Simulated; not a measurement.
# CHGaN (sextet): one geometry, many settings

What do other methods and options give for CHGaN (sextet) at this geometry, and how long do they take?

The runs use an electronic-structure code, Gaussian basis; the settings change from run to run.

31 further runs of the same task are left out: 5 for a known fault of the program, 18 that didn't finish, 8 set aside as unsound or not needed. Runs told in other sessions of the task aren't counted.

**1. The geometry**

The geometry is a PBE0/def2-TZVP stationary point (not a proven minimum) of the parent state, kept for this charge and spin. No spin-orbit coupling is included. The filled d shell of Ga may be among the frozen orbitals whatever the setting's name suggests.

4 atoms, charge 0, spin multiplicity 6.

Atoms are counted from 1 here; the program's logs count them from 0.

Bond lengths: C1–N2 1.205 Å, C1–H4 1.088 Å, N2–Ga3 1.781 Å. Angles: N2–C1–H4 136.7°, C1–N2–Ga3 172.1°.

**2. CASSCF(13,9)/6-31G**

Input file in.yaml:

```yaml
crystal:
  periodic: [false, false, false]
  atoms:
    - {symbol: C, position_ang: [-0.000013, -0.230756, 0.823313]}
    - {symbol: N, position_ang: [0.000044, -0.079578, -0.372411]}
    - {symbol: Ga, position_ang: [0.000002, -0.100506, -2.152825]}
    - {symbol: H, position_ang: [-0.000033, 0.410841, 1.701924]}
basis:
  gaussian: {orbitals: 6-31G}
magnetization: {spin_polarized: false, initial_magnetization: 5}
correlation: {active_space: {window: {electrons: 13, orbitals: 9}, states: [{multiplicity: 6, weights: [0.5, 1]}], root: 0}}
```

Run with:

```bash
dft run in.yaml --threads 1 --pin off --events-out ev --progress --plain --max-ram 2393MiB
```

Log:

```text
Functional definition: HF
  name "HF"
  cite "Fock, Z. Phys. 61, 126 (1930) doi:10.1007/BF01340294"
  parent pbe
  exchange = exact_x
  correlation = 0
922 factors; integrals over basis functions are off by at most 6.3e-8 eV
mean field evaluation 1: about -54842.3294 eV, gradient 1.4e1 eV
mean field evaluation 2: about -54842.4325 eV, gradient 1.4e1 eV
mean field evaluation 4: about -54844.2875 eV, gradient 2.7e0 eV
mean field evaluation 8: about -54844.3180 eV, gradient 2.0e-1 eV
mean field evaluation 16: about -54844.3190 eV, gradient 1.7e-6 eV
mean field evaluation 32: about -54844.1448 eV, gradient 1.2e0 eV
mean field evaluation 64: about -54843.8094 eV, gradient 8.9e-1 eV
mean field evaluation 96: about -54844.1477 eV, gradient 2.3e0 eV
mean field -54844.31895345 eV, -2015.4915467246 hartree, gradient 1.6e-6 eV, S^2 8.750000; 11 other end points of the search recorded, 0 dependent functions left out
reference -54844.31895345 eV, -2015.4915467246 hartree; 25, 20 occupied and 24, 29 virtual orbitals, 922 factors
state -54844.26182267 eV, -2015.4894472074 hartree
state -54843.76651709 eV, -2015.4712450630 hartree
Total energy: -54844.26182267 eV, -2015.4894472074 hartree
```

It took 6.5 s on 1 thread of AMD EPYC 7B13, shared host.

From the report: 126 determinants; active occupations (of the averaged states) 2.00, 2.00, 2.00, 1.67, 1.33, 1.00, 1.00, 1.00, 1.00.

**3. CASSCF(9,7)/6-31G**

in.yaml, as its differences from that of step 2:

```diff
@@ -10,2 +10,2 @@
 magnetization: {spin_polarized: false, initial_magnetization: 5}
-correlation: {active_space: {window: {electrons: 13, orbitals: 9}, states: [{multiplicity: 6, weights: [0.5, 1]}], root: 0}}
+correlation: {active_space: {window: {electrons: 9, orbitals: 7}, states: [{multiplicity: 6, weights: [1, 1, 1]}], root: 0}}
```

Same command.

Log (excerpt; [...] marks lines left out):

```text
Functional definition: HF
  name "HF"
  cite "Fock, Z. Phys. 61, 126 (1930) doi:10.1007/BF01340294"
  parent pbe
[...]
922 factors; integrals over basis functions are off by at most 6.3e-8 eV
[...]
mean field -54844.31895345 eV, -2015.4915467246 hartree, gradient 1.6e-6 eV, S^2 8.750000; 11 other end points of the search recorded, 0 dependent functions left out
reference -54844.31895345 eV, -2015.4915467246 hartree; 25, 20 occupied and 24, 29 virtual orbitals, 922 factors
state -54843.77085989 eV, -2015.4714046579 hartree
state -54843.33528889 eV, -2015.4553977188 hartree
state -54839.72489763 eV, -2015.3227182874 hartree
[...]
Total energy: -54843.77085989 eV, -2015.4714046579 hartree
```

It took 11 s on 1 thread of AMD EPYC 7B13, shared host.

From the report: 21 determinants; active occupations (of the averaged states) 2.00, 1.33, 1.33, 1.33, 1.00, 1.00, 1.00.

**4. CCSD(T) on ROHF/cc-pVDZ**

in.yaml, as its differences from that of step 3:

```diff
@@ -8,4 +8,4 @@
 basis:
-  gaussian: {orbitals: 6-31G}
+  gaussian: {orbitals: cc-pVDZ}
 magnetization: {spin_polarized: false, initial_magnetization: 5}
-correlation: {active_space: {window: {electrons: 9, orbitals: 7}, states: [{multiplicity: 6, weights: [1, 1, 1]}], root: 0}}
+correlation: {method: ccsd_t, electrons: valence}
```

Same command.

Log (excerpt; [...] marks lines left out):

```text
Functional definition: HF
  name "HF"
  cite "Fock, Z. Phys. 61, 126 (1930) doi:10.1007/BF01340294"
  parent pbe
[...]
637 factors; integrals over basis functions are off by at most 1.2e-3 eV
[...]
mean field -54853.17070806 eV, -2015.8168427067 hartree, gradient 1.9e-6 eV, S^2 8.750000; 18 other end points of the search recorded, 0 dependent functions left out
[...]
determinant -54853.17070806 eV, -2015.8168427067 hartree, with singles and doubles -54861.27594185 eV, -2016.1147045544 hartree
determinant -54852.63614908 eV, -2015.7971980267 hartree, with singles and doubles -54860.55813779 eV, -2016.0883257417 hartree
determinant -54852.63527065 eV, -2015.7971657448 hartree, with singles and doubles -54860.59650184 eV, -2016.0897355946 hartree
determinant -54852.47341818 eV, -2015.7912177763 hartree, with singles and doubles -54860.26600803 eV, -2016.0775901713 hartree
determinant -54850.66998799 eV, -2015.7249429392 hartree, with singles and doubles -54858.83049798 eV, -2016.0248361500 hartree
determinant -54850.00536578 eV, -2015.7005185236 hartree, with singles and doubles -54858.18701930 eV, -2016.0011887445 hartree
11 core orbitals not correlated: weight in the atoms' cores, before any rotation towards them, 1.000 or more for the frozen orbitals, at most 0.000 for the correlated occupied ones
reference -54853.17070806 eV, -2015.8168427067 hartree; 14, 9 occupied and 35, 40 virtual orbitals, 637 factors
second order -7.13154870 eV of doubles, -0.17438120 eV of singles
cycle   1  -8.10627178 eV  change   -1.0e-3 eV  update   2.9e-3
[...]
cycle   8  -8.11026986 eV  change    1.3e-5 eV  update   1.4e-5
perturbative correction -0.28879219 eV, -0.0106129172 hartree
Total energy: -54861.56977011 eV, -2016.1255025440 hartree
```

It took 24 s on 1 thread of AMD EPYC 7B13, shared host.

From the report: correlation -8.3991 eV; T1 0.017; largest double amplitude 0.07.

**5. BCCD(T)/cc-pVDZ**

in.yaml, as its differences from that of step 4:

```diff
@@ -10,2 +10,4 @@
 magnetization: {spin_polarized: false, initial_magnetization: 5}
-correlation: {method: ccsd_t, electrons: valence}
+hamiltonian: {xc: {name: r2SCAN}}
+correlation: {method: bccd_t, electrons: outside_noble_gas}
+scf: {lower_state_search: full}
```

Launched as before.

Log (excerpt; [...] marks lines left out):

```text
Functional definition: r2SCAN
  name "r2SCAN"
  cite "Furness, Kaplan, Ning, Perdew & Sun, J. Phys. Chem. Lett. 11, 8208 (2020) doi:10.1021/acs.jpclett.0c02405"
  cite "Furness, Kaplan, Ning, Perdew & Sun, J. Phys. Chem. Lett. 11, 9248 (2020) doi:10.1021/acs.jpclett.0c03077"
  parent r2scan
[...]
637 factors; integrals over basis functions are off by at most 1.2e-3 eV
[...]
mean field -54908.27130348 eV, -2017.8417522397 hartree, gradient 4.1e-6 eV, S^2 8.750000; 11 other end points of the search recorded, 0 dependent functions left out
[...]
16 core orbitals not correlated, not the lowest: weight in the atoms' cores, before any rotation towards them, 0.875 or more for the frozen orbitals, at most 0.113 for the correlated occupied ones
reference -54852.55632222 eV, -2015.7942644434 hartree; 9, 4 occupied and 35, 40 virtual orbitals, 637 factors
second order -6.99367298 eV of doubles, -0.41020267 eV of singles
cycle   1  -7.67555783 eV  change   -2.7e-1 eV  update   6.5e-2
[...]
cycle  15  -7.95485937 eV  change    3.9e-6 eV  update   4.7e-6
perturbative correction -0.26168101 eV, -0.0096165996 hartree
Total energy: -54860.77286260 eV, -2016.0962167330 hartree
```

Wall time 29 s (1 thread of AMD EPYC 7B13, shared host).

From the report: correlation -8.2165 eV; largest double amplitude 0.07.

**6. BCCD(T) on ROHF/cc-pVDZ**

in.yaml, as its differences from that of step 5:

```diff
@@ -10,4 +10,3 @@
 magnetization: {spin_polarized: false, initial_magnetization: 5}
-hamiltonian: {xc: {name: r2SCAN}}
 correlation: {method: bccd_t, electrons: outside_noble_gas}
-scf: {lower_state_search: full}
+accuracy: high
```

Same command.

Log (excerpt; [...] marks lines left out):

```text
Functional definition: HF
  name "HF"
  cite "Fock, Z. Phys. 61, 126 (1930) doi:10.1007/BF01340294"
  parent pbe
[...]
1239 factors; integrals over basis functions are off by at most 4.4e-9 eV
[...]
mean field -54853.17095021 eV, -2015.8168516057 hartree, gradient 2.0e-8 eV, S^2 8.750000; 18 other end points of the search recorded, 0 dependent functions left out
[...]
determinant -54853.17095021 eV, -2015.8168516057 hartree, with singles and doubles -54860.77946613 eV, -2016.0964594085 hartree
determinant -54852.63640147 eV, -2015.7972073017 hartree, with singles and doubles -54860.07366757 eV, -2016.0705217898 hartree
determinant -54852.63552070 eV, -2015.7971749339 hartree, with singles and doubles -54860.10662022 eV, -2016.0717327773 hartree
determinant -54852.47367810 eV, -2015.7912273281 hartree, with singles and doubles -54859.78668520 eV, -2016.0599753821 hartree
determinant -54850.67026216 eV, -2015.7249530147 hartree, with singles and doubles -54858.35210301 eV, -2016.0072554590 hartree
determinant -54850.00562150 eV, -2015.7005279211 hartree, with singles and doubles -54857.71773778 eV, -2015.9839429669 hartree
16 core orbitals not correlated, not the lowest: weight in the atoms' cores, before any rotation towards them, 0.785 or more for the frozen orbitals, at most 0.211 for the correlated occupied ones
reference -54853.17095021 eV, -2015.8168516057 hartree; 9, 4 occupied and 35, 40 virtual orbitals, 1239 factors
second order -6.67527683 eV of doubles, -0.15640010 eV of singles
cycle   1  -7.60161699 eV  change    6.9e-3 eV  update   7.6e-3
[...]
cycle  33  -7.60550566 eV  change  -6.8e-11 eV  update   1.0e-9
perturbative correction -0.26055492 eV, -0.0095752168 hartree
Total energy: -54861.03701080 eV, -2016.1059240004 hartree
```

Wall time 29 s (1 thread of AMD EPYC 7B13, shared host); peak memory 0.32 GiB.

From the report: correlation -7.8661 eV; largest double amplitude 0.07.

**7. CCSDT/STO-3G**

in.yaml, as its differences from that of step 6:

```diff
@@ -8,5 +8,5 @@
 basis:
-  gaussian: {orbitals: cc-pVDZ}
+  gaussian: {orbitals: STO-3G}
 magnetization: {spin_polarized: false, initial_magnetization: 5}
-correlation: {method: bccd_t, electrons: outside_noble_gas}
-accuracy: high
+hamiltonian: {xc: {name: r2SCAN}}
+correlation: {method: ccsdt, electrons: valence}
```

Launched as before.

Log (excerpt; [...] marks lines left out):

```text
Functional definition: r2SCAN
  name "r2SCAN"
  cite "Furness, Kaplan, Ning, Perdew & Sun, J. Phys. Chem. Lett. 11, 8208 (2020) doi:10.1021/acs.jpclett.0c02405"
  cite "Furness, Kaplan, Ning, Perdew & Sun, J. Phys. Chem. Lett. 11, 9248 (2020) doi:10.1021/acs.jpclett.0c03077"
  parent r2scan
[...]
413 factors; integrals over basis functions are off by at most 3.7e-8 eV
[...]
mean field -54266.74560847 eV, -1994.2661177900 hartree, gradient 1.6e-6 eV, S^2 8.750000; 19 other end points of the search recorded, 0 dependent functions left out
[...]
11 core orbitals not correlated: weight in the atoms' cores, before any rotation towards them, 0.999 or more for the frozen orbitals, at most 0.000 for the correlated occupied ones
reference -54216.23611799 eV, -1992.4099282514 hartree; 14, 9 occupied and 4, 9 virtual orbitals, 413 factors
second order -4.05374397 eV of doubles, -1.30935395 eV of singles
cycle   1  -5.72869208 eV  change    -1.0e0 eV  update   1.5e-1
[...]
cycle 203  -6.92898858 eV  change   -4.8e-7 eV  update   7.0e-7
WARN: these amplitudes may be one of several solutions (largest doubles amplitude 0.13, level shift 3.38 eV)
Total energy: -54223.16510657 eV, -1992.6645638852 hartree
```

Run time: 49 s. Hardware: 1 thread of AMD EPYC 7B13, shared host.

From the report: correlation -6.9290 eV; T1 0.136; largest double amplitude 0.13. The orbitals are Kohn-Sham ones, so correlation energy and T1 don't compare with those on Hartree-Fock orbitals. The report flags that the cluster equations may have other roots.

**8. The runs in one table**

 † marks a result that the program doubts.

```csv
level,correlated,functions,energy (eV),time
"CASSCF(13,9)/6-31G (lowest root of an average)",,49,-54844.2618,6.5 s
"CASSCF(9,7)/6-31G (lowest root of an average)",,49,-54843.7709,11 s
CCSD(T) on ROHF/cc-pVDZ,valence,60,-54861.5698,24 s
BCCD(T)/cc-pVDZ (on r2SCAN orbitals),outside noble gas,60,-54860.7729,29 s
BCCD(T) on ROHF/cc-pVDZ,outside noble gas,60,-54861.0370,29 s
CCSDT/STO-3G (on r2SCAN orbitals) †,valence,29,-54223.1651,49 s
```

**9. Results**

```
quantity                                                  value
    runs                                                      6
quickest  CASSCF(13,9)/6-31G (lowest root of an average), 6.5 s
 slowest              CCSDT/STO-3G (on r2SCAN orbitals) †, 49 s
```

**Reading.** Total energies in different bases, with other cores or another treatment of relativity can't be set against each other. «valence» and «outside noble gas» are the program's key words; the logs give how many orbitals each freezes, and for Ga to Kr the 3d shell needn't follow the word's plain sense. CCSDT/STO-3G (on r2SCAN orbitals) † took 7 times as long as CASSCF(13,9)/6-31G (lowest root of an average); the jobs differ in more than the method.
